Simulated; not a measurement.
# BGeH₄ (doublet): one geometry, many settings at distance Ge1–B2 = 1.777 Å, part 2 of 2

Gaussian basis; the settings change from run to run.

## (9) CCSD(T)/def2-SVP

The input, in.yaml:

```yaml
crystal:
  periodic: [false, false, false]
  atoms:
    - {symbol: Ge, position_ang: [0.000000, 0.000000, 0.253513]}
    - {symbol: B, position_ang: [0.000000, 0.000000, -1.523487]}
    - {symbol: H, position_ang: [0.000000, 1.255258, 1.138160]}
    - {symbol: H, position_ang: [0.000000, -1.255258, 1.138160]}
    - {symbol: H, position_ang: [0.000000, 1.042369, -2.102896]}
    - {symbol: H, position_ang: [0.000000, -1.042369, -2.102896]}
basis:
  gaussian: {orbitals: def2-SVP}
magnetization: {spin_polarized: true, initial_magnetization: 1}
hamiltonian: {xc: {name: B3LYP}}
correlation: {method: ccsd_t, electrons: outside_noble_gas}
accuracy: high
scf: {lower_state_search: light}
```

On the command line:

```console
$ dft run in.yaml --threads 1 --pin off --events-out ev --progress --plain --max-ram 2393MiB
```

Log:

```text
Functional definition: B3LYP
  name "B3LYP"
  cite "Stephens, Devlin, Chabalowski & Frisch, J. Phys. Chem. 98, 11623 (1994) doi:10.1021/j100096a001"
  cite "Becke, Phys. Rev. A 38, 3098 (1988) doi:10.1103/PhysRevA.38.3098"
  cite "Lee, Yang & Parr, Phys. Rev. B 37, 785 (1988) doi:10.1103/PhysRevB.37.785"
  cite "Vosko, Wilk & Nusair, Can. J. Phys. 58, 1200 (1980) doi:10.1139/p80-159"
  parameter a0 = 0.2
  parameter ax = 0.72
  parameter ac = 0.81
  exchange = (1 - a0 - ax)*slater_x + ax*b88_x + a0*exact_x
  correlation = (1 - ac)*vwn_rpa_c + ac*lyp_c
1393 factors; integrals over basis functions are off by at most 4.3e-9 eV
mean field evaluation 1: about -57248.0478 eV, gradient 2.2e1 eV
mean field evaluation 2: about -57248.1433 eV, gradient 2.2e1 eV
mean field evaluation 4: about -57251.0944 eV, gradient 1.5e0 eV
mean field evaluation 8: about -57251.1132 eV, gradient 5.4e-2 eV
mean field evaluation 16: about -57251.1133 eV, gradient 4.9e-6 eV
mean field -57251.11325963 eV, -2103.9396060930 hartree, gradient 1.7e-8 eV, S^2 0.751827; 0 other end points of the search recorded, 0 dependent functions left out
15 core orbitals not correlated: weight in the atoms' cores, before any rotation towards them, 0.999 or more for the frozen orbitals, at most 0.000 for the correlated occupied ones
reference -57198.30531783 eV, -2101.9989500264 hartree; 6, 5 occupied and 45, 46 virtual orbitals, 1393 factors
second order -4.87249251 eV of doubles, -0.19804035 eV of singles
cycle   1  -5.71889884 eV  change   -6.5e-1 eV  update   5.5e-2
cycle   2  -5.92775963 eV  change   -2.1e-1 eV  update   1.7e-2
cycle   3  -5.94302628 eV  change   -1.5e-2 eV  update   4.3e-3
cycle   4  -5.94384021 eV  change   -8.1e-4 eV  update   1.7e-3
cycle   5  -5.94363454 eV  change    2.1e-4 eV  update   6.7e-4
cycle   6  -5.94365837 eV  change   -2.4e-5 eV  update   2.7e-4
cycle   7  -5.94373229 eV  change   -7.4e-5 eV  update   9.6e-5
cycle   8  -5.94374536 eV  change   -1.3e-5 eV  update   3.1e-5
cycle   9  -5.94374298 eV  change    2.4e-6 eV  update   1.1e-5
cycle  10  -5.94374359 eV  change   -6.1e-7 eV  update   3.8e-6
cycle  11  -5.94374381 eV  change   -2.2e-7 eV  update   1.3e-6
cycle  12  -5.94374356 eV  change    2.5e-7 eV  update   3.8e-7
cycle  13  -5.94374342 eV  change    1.4e-7 eV  update   1.4e-7
cycle  14  -5.94374333 eV  change    8.8e-8 eV  update   5.3e-8
cycle  15  -5.94374332 eV  change    9.8e-9 eV  update   2.6e-8
cycle  16  -5.94374332 eV  change    2.5e-9 eV  update   1.6e-8
cycle  17  -5.94374324 eV  change    8.2e-8 eV  update   6.1e-8
cycle  18  -5.94374323 eV  change    1.1e-8 eV  update   1.7e-8
cycle  19  -5.94374323 eV  change   -1.4e-9 eV  update   4.3e-9
cycle  20  -5.94374323 eV  change   -1.0e-9 eV  update   1.4e-9
cycle  21  -5.94374323 eV  change  -2.3e-10 eV  update  4.4e-10
perturbative correction -0.15225216 eV, -0.0055951638 hartree
Total energy: -57204.40131322 eV, -2102.2229737250 hartree
```

Run time: 13 s. Hardware: 1 thread of Arm Neoverse V1, shared host.

From the report: ⟨S²⟩ of the determinant 0.752 (pure doublet: 0.75); correlation -6.0960 eV; T1 0.016; largest double amplitude 0.03. The orbitals are Kohn-Sham ones, so correlation energy and T1 don't compare with those on Hartree-Fock orbitals.

## (10) HF/STO-3G

in.yaml: that of step 9 with these lines changed.

```diff
@@ -10,7 +10,6 @@
 basis:
-  gaussian: {orbitals: def2-SVP}
+  gaussian: {orbitals: STO-3G, fitting: {mean_field: def2-universal-jkfit}}
 magnetization: {spin_polarized: true, initial_magnetization: 1}
-hamiltonian: {xc: {name: B3LYP}}
-correlation: {method: ccsd_t, electrons: outside_noble_gas}
+hamiltonian: {xc: hf}
 accuracy: high
-scf: {lower_state_search: light}
+output: {orbitals: {seedname: orbitals}}
```

Same command.

Log:

```text
Functional definition: HF
  name "HF"
  cite "Fock, Z. Phys. 61, 126 (1930) doi:10.1007/BF01340294"
  parent pbe
  exchange = exact_x
  correlation = 0
413 factors; integrals over basis functions are off by at most 1.6e-2 eV
mean field evaluation 1: about -56555.0391 eV, gradient 8.1e0 eV
mean field evaluation 2: about -56555.6836 eV, gradient 2.4e0 eV
mean field evaluation 4: about -56555.7828 eV, gradient 4.5e-1 eV
mean field evaluation 8: about -56555.7909 eV, gradient 7.6e-9 eV
mean field -56555.79092084 eV, -2078.3869814488 hartree, gradient 7.6e-9 eV, S^2 0.758360; 0 other end points of the search recorded, 0 dependent functions left out
reference -56555.79092084 eV, -2078.3869814488 hartree; 21, 20 occupied and 6, 7 virtual orbitals, 413 factors
Total energy: -56555.79092084 eV, -2078.3869814488 hartree
```

It took 0.27 s on 1 thread of Arm Neoverse V1, shared host.

From the report: ⟨S²⟩ of the determinant 0.758 (pure doublet: 0.75).

## (11) The runs in one table

Where basis and cores are those of an earlier UCCSDT(Q)/cc-pVDZ run (-57211.4527 eV), and the state is the same kind, the miss against it is given. † marks a result that the program doubts.

```tsv
level	correlated	functions	energy (eV)	from UCCSDT(Q) (meV)	time
CCSD(T) on ROHF/STO-3G	outside noble gas	27	-56558.3201		0.7 s
HF/cc-pVDZ		61	-57205.5390	5913.7	0.79 s
MRCISD+Q(3,4)/6-31G †	outside noble gas	46	-57200.2527		3.5 s
MRCISD+Q(relaxed)(3,2)/STO-3G (mean of several states)	outside noble gas	27	-56555.8915		0.73 s
MP2 on UHF/6-31G*	outside noble gas	58	-57202.4479		1.8 s
CISD/6-31G*	outside noble gas	58	-57203.0319		3.4 s
CCSDT(Q) on UHF/STO-3G (relativity set)	outside noble gas	27	-57015.7389		3 s
CCSD(T)/def2-SVP (on B3LYP orbitals)	outside noble gas	66	-57204.4013		13 s
HF/STO-3G		27	-56555.7909		0.27 s
```

## (12) Summary of results

This closing draws on all 2 parts.

```
quantity                                       value
    runs                                           9
quickest                           HF/STO-3G, 0.27 s
 slowest  CCSD(T)/def2-SVP (on B3LYP orbitals), 13 s
```

**Reading.** Total energies in different bases, with other cores or another treatment of relativity can't be set against each other. CCSD(T)/def2-SVP (on B3LYP orbitals) took 46 times as long as HF/STO-3G; the jobs differ in more than the method. Hartree-Fock, CASSCF and CASCI lack dynamic correlation by design.
